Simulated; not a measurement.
# ZnO: levels of theory, part 2 of 2

The task, for ZnO: compare levels of theory; the runs are relaxing cell and atoms and single point.

DFT PBEsol, scalar-relativistic, plane waves, PAW, and further levels as typed in the inputs. Earlier steps stand in the parts before.

## Step 3: Single point: mesh 8×8×6

It takes the final geometry of step 2.

input.yaml

```yaml
crystal:
  lattice:
    - [3.2300981568, 0.0, 0.0]
    - [-1.6150490784, 2.7973470605, 0.0]
    - [0.0, 0.0, 5.2137559506]
  atoms:
    - { symbol: Zn, position: [0.3333333333, 0.6666666667, 0.000485943] }
    - { symbol: Zn, position: [0.6666666667, 0.3333333333, 0.500485943] }
    - { symbol: O, position: [0.3333333333, 0.6666666667, 0.379514057] }
    - { symbol: O, position: [0.6666666667, 0.3333333333, 0.879514057] }
scf:
  occupations: { method: fixed }
  n_extra_bands: 6
output:
  eigenvalues: true
kpoints:
  mp_grid: { grid: [8, 8, 6] }
hamiltonian:
  xc: pbesol
```

Run with:

```console
$ dft run input.yaml --threads 2 --pin off --max-ram 6144MiB --backend cpu --events-out ev --progress --plain --runs-dir out
```

The program printed, shortened:

```text
Warning: RAYON_NUM_THREADS=2 ignored (pool sized by the plan → 2); use --threads N
scf.n_extra_bands = 6 over 18 filled bands (N_el = 36.0): the run solves 24 bands
[...]
Pseudopotentials: kind: paw
Pseudopotential: Zn, paw, valence charge 12, recommended cutoff 420 eV (normal), Zn.paw
Pseudopotential: O, paw, valence charge 6, recommended cutoff 420 eV (normal), O.paw
Functional definition: PBEsol
[...]
Crystal: 4 atoms, lattice volume = 47.110 Å³
Basis set: ecut = 420 eV, 941 PW (Γ)
Bands: 24, of which v1, the nominal top of the filled ones, is band 18 counted from 1 (17 counted from 0)
Symmetry: 12 space group operations
Space group: P63mc (ITA 186), of the structure as read, at distance tolerance 3.6e-5 Å
k-points: 40 of 384 (time reversal used)
[...]
SCF iter   1: F=—  HF=-7684.282382 eV  |F-HF|=—  |Δ(HF+E_count)|=         —  Δρ=1.58e-2  dr2=9.39e-2  ethr=1.77e-3  ⟨swp⟩=5.2  Hψ=3777  notcnv=0  defer=157
[...]
SCF iter   7: F=-7684.257831 eV  HF=-7684.257831 eV  |F-HF|=4.70e-8  |Δ(HF+E_count)|=   3.45e-7  Δρ=8.43e-6  dr2=3.20e-8  ethr=2.78e-10  ⟨swp⟩=8.1  Hψ=4259  notcnv=0
[...]
SCF converged after 7 iterations
Free energy (F): -7684.257831 eV
[...]
E sigma→0 (E₀):  -7684.257831 eV
Fermi energy:    7.225535 eV
[...]
--- Band table (eV; the first three rows and the last of 40) ---
  k-point 0: bands = ["-10.8857", "-10.1279", "1.4377", "1.4471", "1.4471", "1.4915", "1.6427", "1.6427", "2.6667", "2.6667", "2.8836", "2.8836", "3.1619", "6.4148", "6.4148", "7.1299", "7.2255", "7.2255", "7.9297", "12.4009", "15.3294", "20.0889", "20.0889", "21.1273"]
[...]
```

It took 2 s on 2 threads of Arm Neoverse V2, shared host; peak memory 0.33 GiB.

## Step 4: Single point: PBE

It takes the final geometry of step 2.

input.yaml, as its differences from that of step 3:

```diff
@@ -18,2 +18,2 @@
 hamiltonian:
-  xc: pbesol
+  xc: pbe
```

Run with:

```console
$ dft run input.yaml --threads 2 --pin off --max-ram 6144MiB --backend cpu --events-out ev --progress --plain --runs-dir out
```

The program printed, shortened:

```text
Warning: RAYON_NUM_THREADS=2 ignored (pool sized by the plan → 2); use --threads N
scf.n_extra_bands = 6 over 18 filled bands (N_el = 36.0): the run solves 24 bands
[...]
Pseudopotentials: kind: paw
Pseudopotential: Zn, paw, valence charge 12, recommended cutoff 420 eV (normal), Zn.paw
Pseudopotential: O, paw, valence charge 6, recommended cutoff 420 eV (normal), O.paw
Functional definition: PBE
[...]
Crystal: 4 atoms, lattice volume = 47.110 Å³
Basis set: ecut = 420 eV, 941 PW (Γ)
Bands: 24, of which v1, the nominal top of the filled ones, is band 18 counted from 1 (17 counted from 0)
Symmetry: 12 space group operations
Space group: P63mc (ITA 186), of the structure as read, at distance tolerance 3.6e-5 Å
k-points: 40 of 384 (time reversal used)
[...]
SCF iter   1: F=—  HF=-7773.649005 eV  |F-HF|=—  |Δ(HF+E_count)|=         —  Δρ=6.89e-4  dr2=6.88e-5  ethr=1.77e-3  ⟨swp⟩=5.2  Hψ=3802  notcnv=0  defer=156
[...]
SCF iter   6: F=-7773.650223 eV  HF=-7773.650223 eV  |F-HF|=7.32e-8  |Δ(HF+E_count)|=   1.76e-7  Δρ=9.97e-6  dr2=3.19e-8  ethr=2.78e-10  ⟨swp⟩=7.9  Hψ=4232  notcnv=0
[...]
SCF converged after 6 iterations
Free energy (F): -7773.650223 eV
[...]
E sigma→0 (E₀):  -7773.650223 eV
Fermi energy:    7.385740 eV
[...]
--- Band table (eV; the first three rows and the last of 40) ---
  k-point 0: bands = ["-10.7790", "-10.0413", "1.6276", "1.6276", "1.6713", "1.6719", "1.8242", "1.8242", "2.8363", "2.8363", "3.0497", "3.0497", "3.3278", "6.5821", "6.5821", "7.2918", "7.3857", "7.3857", "8.1948", "12.6708", "15.6106", "20.3768", "20.3768", "21.4239"]
[...]
```

Run time: 2 s. Hardware: 2 threads of Arm Neoverse V2, shared host; peak memory 0.33 GiB.

## Step 5: Single point: LDA

It takes the final geometry of step 2.

input.yaml, as its differences from that of step 4:

```diff
@@ -15,2 +15,6 @@
   eigenvalues: true
+  write_density: true
+  write_potential: true
+  elf: true
+  volumetric_format: npy
 kpoints:
@@ -18,2 +22,2 @@
 hamiltonian:
-  xc: pbe
+  xc: lda
```

Run with:

```console
$ dft run input.yaml --threads 2 --pin off --max-ram 6144MiB --backend cpu --events-out ev --progress --plain --runs-dir out
```

The program printed:

```text
Warning: RAYON_NUM_THREADS=2 ignored (pool sized by the plan → 2); use --threads N
scf.n_extra_bands = 6 over 18 filled bands (N_el = 36.0): the run solves 24 bands
Engine: dft, aarch64-unknown-linux-gnu
Pseudopotentials: kind: paw
Pseudopotential: Zn, paw, valence charge 12, recommended cutoff 420 eV (normal), Zn.paw
Pseudopotential: O, paw, valence charge 6, recommended cutoff 420 eV (normal), O.paw
Functional definition: SPW92
  exchange = slater_x
  correlation = pw_c
Crystal: 4 atoms, lattice volume = 47.110 Å³
Basis set: ecut = 420 eV, 941 PW (Γ)
Bands: 24, of which v1, the nominal top of the filled ones, is band 18 counted from 1 (17 counted from 0)
Symmetry: 12 space group operations
Space group: P63mc (ITA 186), of the structure as read, at distance tolerance 3.6e-5 Å
k-points: 40 of 384 (time reversal used)
Non-local potential: Zn, projectors of the file, l = 0: 2, l = 1: 2, l = 2: 3, l = 3: 1
Non-local potential: O, projectors of the file, l = 0: 2, l = 1: 2, l = 2: 1
PAW form: soft (Blöchl's): semilocal exchange-correlation on the pseudo side does not see the compensation charge
PAW frozen core: Zn, regenerated for the run's functional, and the local potential with it (the file was generated under x = pbe(κ = 0.804, μ = 0.2195149727645171), c = pbe(β = 0.06672455060314922))
PAW frozen core: O, regenerated for the run's functional, and the local potential with it (the file was generated under x = pbe(κ = 0.804, μ = 0.2195149727645171), c = pbe(β = 0.06672455060314922))
PAW one-centre angular grid: Zn, 590 points (default); XC on 64 Gauss nodes
PAW one-centre angular grid: O, 110 points (default); XC on 64 Gauss nodes
Initial density: superposition of atomic densities (neutral atoms: chi_scale 0, normalization atom), corrected by the library's trained network
Initial wavefunctions: pseudopotential atomic-orbital guess
Functional: x = slater, c = lda
SCF iter   1: F=—  HF=-7603.943383 eV  |F-HF|=—  |Δ(HF+E_count)|=         —  Δρ=1.86e-2  dr2=1.39e-1  ethr=1.77e-3  ⟨swp⟩=4.9  Hψ=3707  notcnv=0  defer=157
preconditioner: auto → Resta (q_TF=auto, 2.609 Å⁻¹)  ε∞=6.4  [insulator: Δε(μ)=0.562 eV  Ē_g=13.920 eV  n_scr=22 (ndim 8)  ℏωp=32.5 eV  f_vac=0.032  ε∞_Penn≈6.4]
SCF iter   2: F=—  HF=-7603.907528 eV  |F-HF|=—  |Δ(HF+E_count)|=   3.59e-2  Δρ=3.90e-3  dr2=2.51e-3  ethr=3.87e-4  ⟨swp⟩=3.0  Hψ=2083  notcnv=0  defer=158
SCF iter   3: F=—  HF=-7603.906804 eV  |F-HF|=—  |Δ(HF+E_count)|=   7.24e-4  Δρ=2.05e-3  dr2=1.11e-3  ethr=6.97e-6  ⟨swp⟩=3.0  Hψ=1684  notcnv=0  defer=160
SCF iter   4: F=—  HF=-7603.906441 eV  |F-HF|=—  |Δ(HF+E_count)|=   3.63e-4  Δρ=3.91e-4  dr2=3.91e-5  ethr=3.07e-6  ⟨swp⟩=3.0  Hψ=1679  notcnv=0  defer=157
SCF iter   5: F=—  HF=-7603.906431 eV  |F-HF|=—  |Δ(HF+E_count)|=   1.02e-5  Δρ=1.43e-4  dr2=8.82e-6  ethr=1.08e-7  ⟨swp⟩=2.0  Hψ=1524  notcnv=0  defer=77
SCF iter   6: F=—  HF=-7603.906432 eV  |F-HF|=—  |Δ(HF+E_count)|=   1.40e-6  Δρ=3.98e-5  dr2=8.11e-7  ethr=2.45e-8  ⟨swp⟩=3.0  Hψ=1698  notcnv=0  defer=77
SCF iter   7: F=-7603.906432 eV  HF=-7603.906432 eV  |F-HF|=1.01e-9  |Δ(HF+E_count)|=   1.91e-7  Δρ=1.14e-5  dr2=7.09e-8  ethr=2.78e-10  ⟨swp⟩=7.3  Hψ=3541  notcnv=0
SCF 1 converged in 7 iterations: F = -7603.906432 eV  dr2 = 7.09e-8
SCF converged after 7 iterations
Free energy (F): -7603.906432 eV
Harris-Foulkes:  -7603.906432 eV  (|F-HF|=1.01e-9)
Internal energy: -7603.906432 eV  (E = F + TS)
E sigma→0 (E₀):  -7603.906432 eV
Fermi energy:    6.931324 eV
--- Per-component energies (eV) ---
  E_band       = 53.036213
  E_kinetic    = 609.880787
  E_local      = -3992.044394  (includes V_loc(G=0)·N_el)
  E_nonlocal   = 1343.967883
  E_hartree    = 1632.506009
  E_xc         = -413.698236
  E_vxc        = -290.654734  (∫ρ·V_xc dr)
  E_paw        = -3814.833207  (= ΣΔE_a)
  E_vpaw       = -883.143681  (= ΣTr[D̂ρ^β])
  E_aug_tail   = 0.004294  (compensation charges beyond the density's cutoff)
  E_ewald      = -2972.997695
  E_core_change = 3.308126  (= ΣΔE_core)
  E_smearing   = -0.000000  (= −TS)
  E_closure    = -0.000000  (closes the sum)
  Σ components = -7603.906432   (vs F -7603.906432, Δ=0.00e0)
--- Band table (eV; the first three rows and the last of 40) ---
  k-point 0: bands = ["-10.9611", "-10.1791", "1.1064", "1.1064", "1.1455", "1.1495", "1.3008", "1.3008", "2.3005", "2.3005", "2.5174", "2.5174", "2.8079", "6.1190", "6.1190", "6.8374", "6.9313", "6.9313", "7.6730", "12.0700", "15.0115", "19.7086", "19.7086", "20.7415"]
  k-point 1: bands = ["-10.9118", "-10.2347", "1.0345", "1.0969", "1.1134", "1.1134", "1.2810", "1.2810", "2.3204", "2.3204", "2.5090", "2.5090", "3.1205", "6.1745", "6.1745", "6.2678", "6.8785", "6.8785", "8.3256", "11.8371", "15.2186", "19.7137", "19.7137", "19.8251"]
  k-point 2: bands = ["-10.7749", "-10.3842", "0.8954", "0.9777", "1.1362", "1.1362", "1.2322", "1.2322", "2.3711", "2.3711", "2.4809", "2.4809", "3.8197", "5.4636", "6.3250", "6.3250", "6.7314", "6.7314", "9.3227", "11.2108", "15.8280", "18.2423", "19.7821", "19.7821"]
  k-point 39: bands = ["-10.0352", "-10.0352", "0.9871", "0.9871", "1.3690", "1.3690", "1.8240", "1.8240", "2.3539", "2.3539", "2.8112", "2.8112", "3.1353", "3.1353", "4.3347", "4.3347", "5.6380", "5.6380", "14.0347", "14.0347", "15.2886", "15.2886", "16.0489", "16.0489"]
```

Run time: 2.5 s. Hardware: 2 threads of Arm Neoverse V2, shared host; peak memory 0.33 GiB.

Density in a lattice plane of the grid's cell (edges 3.23 and 5.21 Å, at 0.333 of the third edge), which holds Zn and O.

Values in e/Å³, 12 rows by 8 columns:
```
 0.33  0.26  0.27  0.49  2.27  5.99  4.98  1.27
 0.24  0.13  0.14  0.40  2.05  5.57  4.58  1.13
 0.13  0.06  0.07  0.19  0.64  1.41  1.17  0.42
 0.10  0.05  0.06  0.13  0.34  0.62  0.54  0.25
 0.17  0.10  0.11  0.27  1.34  6.37  4.32  0.72
 0.27  0.22  0.23  0.44  3.71 30.17 18.65  1.42
 0.33  0.39  0.38  0.39  1.32  6.20  4.21  0.73
 0.25  0.35  0.33  0.23  0.28  0.47  0.41  0.23
 0.13  0.18  0.17  0.12  0.09  0.11  0.10  0.09
 0.10  0.13  0.12  0.09  0.07  0.07  0.07  0.07
 0.17  0.24  0.23  0.16  0.18  0.23  0.21  0.16
 0.29  0.37  0.36  0.32  0.71  1.42  1.20  0.51
```
Columns run along the first of these edges and rows up along the second, over one cell in 8 and 12 even steps from the bottom left corner. Atoms in the plane (fractional): Zn at (0.67, 0.50), O at (0.67, 0.88).

ELF in the same plane.

Values, 12 rows by 8 columns:
```
0.24 0.13 0.14 0.44 0.80 0.54 0.66 0.78
0.32 0.10 0.13 0.50 0.79 0.59 0.69 0.77
0.19 0.05 0.07 0.30 0.64 0.77 0.75 0.54
0.09 0.04 0.05 0.10 0.14 0.16 0.16 0.13
0.12 0.12 0.12 0.15 0.12 0.02 0.04 0.16
0.15 0.33 0.29 0.16 0.05 0.00 0.00 0.11
0.24 0.55 0.49 0.19 0.11 0.03 0.04 0.14
0.33 0.54 0.50 0.25 0.15 0.20 0.19 0.13
0.19 0.31 0.28 0.15 0.08 0.09 0.08 0.09
0.09 0.12 0.11 0.08 0.05 0.05 0.05 0.05
0.12 0.17 0.16 0.13 0.25 0.39 0.36 0.18
0.15 0.17 0.16 0.24 0.68 0.80 0.79 0.56
```
Columns run along the first of these edges and rows up along the second, over one cell in 8 and 12 even steps from the bottom left corner. Atoms in the plane (fractional): Zn at (0.67, 0.50), O at (0.67, 0.88).

Both are smooth fields of the valence electrons: close to the nuclei they are not physical.

Maxima of ELF outside the ion cores: 0.83 in the shell around O, 0.6 Å from O.

## Step 6: Single point: r2SCAN

It takes the final geometry of step 2.

input.yaml, as its differences from that of step 5:

```diff
@@ -15,6 +15,2 @@
   eigenvalues: true
-  write_density: true
-  write_potential: true
-  elf: true
-  volumetric_format: npy
 kpoints:
@@ -22,2 +18,2 @@
 hamiltonian:
-  xc: lda
+  xc: r2scan
```

Run with:

```console
$ dft run input.yaml --threads 2 --pin off --max-ram 6144MiB --backend cpu --events-out ev --progress --plain --runs-dir out
```

The program printed, shortened:

```text
Warning: RAYON_NUM_THREADS=2 ignored (pool sized by the plan → 2); use --threads N
scf.n_extra_bands = 6 over 18 filled bands (N_el = 36.0): the run solves 24 bands
[...]
Pseudopotentials: kind: paw
Pseudopotential: Zn, paw, valence charge 12, recommended cutoff 500 eV (meta_gga), Zn.paw
Pseudopotential: O, paw, valence charge 6, recommended cutoff 500 eV (meta_gga), O.paw
Functional definition: r2SCAN
[...]
Crystal: 4 atoms, lattice volume = 47.110 Å³
Basis set: ecut = 500 eV, 1165 PW (Γ), exchange–correlation on 96×96×160 points (64 copies of the dense FFT grid, shifted against one another)
Bands: 24, of which v1, the nominal top of the filled ones, is band 18 counted from 1 (17 counted from 0)
Symmetry: 12 space group operations
Space group: P63mc (ITA 186), of the structure as read, at distance tolerance 3.6e-5 Å
k-points: 40 of 384 (time reversal used)
[...]
SCF iter   1: F=—  HF=-7789.831362 eV  |F-HF|=—  |Δ(HF+E_count)|=         —  Δρ=2.03e-2  dr2=9.47e-2  dr2_τ=1.01e-1  ethr=1.77e-3  ⟨swp⟩=5.0  Hψ=3720  notcnv=0  defer=155
[...]
SCF iter   8: F=-7789.852560 eV  HF=-7789.852560 eV  |F-HF|=3.71e-8  |Δ(HF+E_count)|=   1.98e-8  Δρ=1.04e-5  dr2=4.99e-8  dr2_τ=3.78e-9  ethr=2.78e-10  ⟨swp⟩=7.0  Hψ=3488  notcnv=0
[...]
SCF converged after 8 iterations
Free energy (F): -7789.852560 eV
[...]
E sigma→0 (E₀):  -7789.852560 eV
Fermi energy:    7.011367 eV
[...]
--- Band table (eV; the first three rows and the last of 40) ---
  k-point 0: bands = ["-12.1393", "-11.4386", "1.1428", "1.1428", "1.1904", "1.2496", "1.3523", "1.3523", "2.4177", "2.4177", "2.6260", "2.6260", "2.9001", "6.1926", "6.1926", "6.9145", "7.0114", "7.0114", "8.2506", "12.9185", "15.8352", "20.8141", "20.8141", "21.9263"]
[...]
```

Run time: 4.7 s. Hardware: 2 threads of Arm Neoverse V2, shared host; peak memory 0.42 GiB.

## Step 7: The runs side by side

What follows sums up all 2 parts.

```
step   level  k mesh  volume (Å³/atom)  pressure (GPa)  energy above the lowest (meV/atom)  gap on the mesh (eV)  gap less the measured one (eV)   time
   2  PBEsol   8×8×5             11.78             0.0                                 0.0                  0.70                           -2.67  9.5 s
   3  PBEsol   8×8×6             11.78             n/a                                 0.0                  0.70                           -2.67    2 s
   4     PBE   8×8×6             11.78             n/a                                 n/a                  0.81                           -2.56    2 s
   5     LDA   8×8×6             11.78             n/a                                 n/a                  0.74                           -2.63  2.5 s
   6  r2SCAN   8×8×6             11.78             n/a                                 n/a                  1.24                           -2.13  4.7 s
```

Energies compare only among runs of one formula, size, charge, level and basis; each such set counts from its lowest member.

| quantity | value |
| --- | --- |
| relaxed cell, step 2 | a = 3.230 Å, b = 3.230 Å, c = 5.214 Å, α = 90.00°, β = 90.00°, γ = 120.00° |

The measured gap used in the table is 3.37 eV (quoted in “Electronic structure of alkaline earth and post-transition metal oxides”, 2009, arxiv:0908.1581); excitons, temperature and zero-point motion are not in these runs. Against the measured lattice constant a of ZnO, 3.24945 Å (298 K; powder; “Local structures of polar wurtzites Zn1-xMgxO studied by Raman and 67Zn/25Mg NMR spectroscopies and by total neutron scattering”, 2008, arxiv:0808.0492), the calculated 3.230 Å is off by -0.6 %. 2 values of this kind are on record in papers (3.24945 to 3.2513 Å); this one was drawn at random among those near their median, those with a stated uncertainty first. A measured lattice constant c of ZnO is 5.2101 Å (300 K; powder; “Local structure evolution in polycrystalline Zn1-xMgxO (0x0.15) studied by Raman and by synchrotron x-ray pair distribution analysis”, 2007, arxiv:0706.0289); the calculated 5.214 Å misses it by +0.1 %. 2 values of this kind are on record in papers (5.20574 to 5.2101 Å); this one was drawn at random among those near their median, those with a stated uncertainty first. That is the cell relaxed with PBEsol, without thermal expansion or zero-point motion.

These are semilocal Kohn-Sham gaps, which aren't the measured quantity. Such gaps usually fall short of the measured ones.
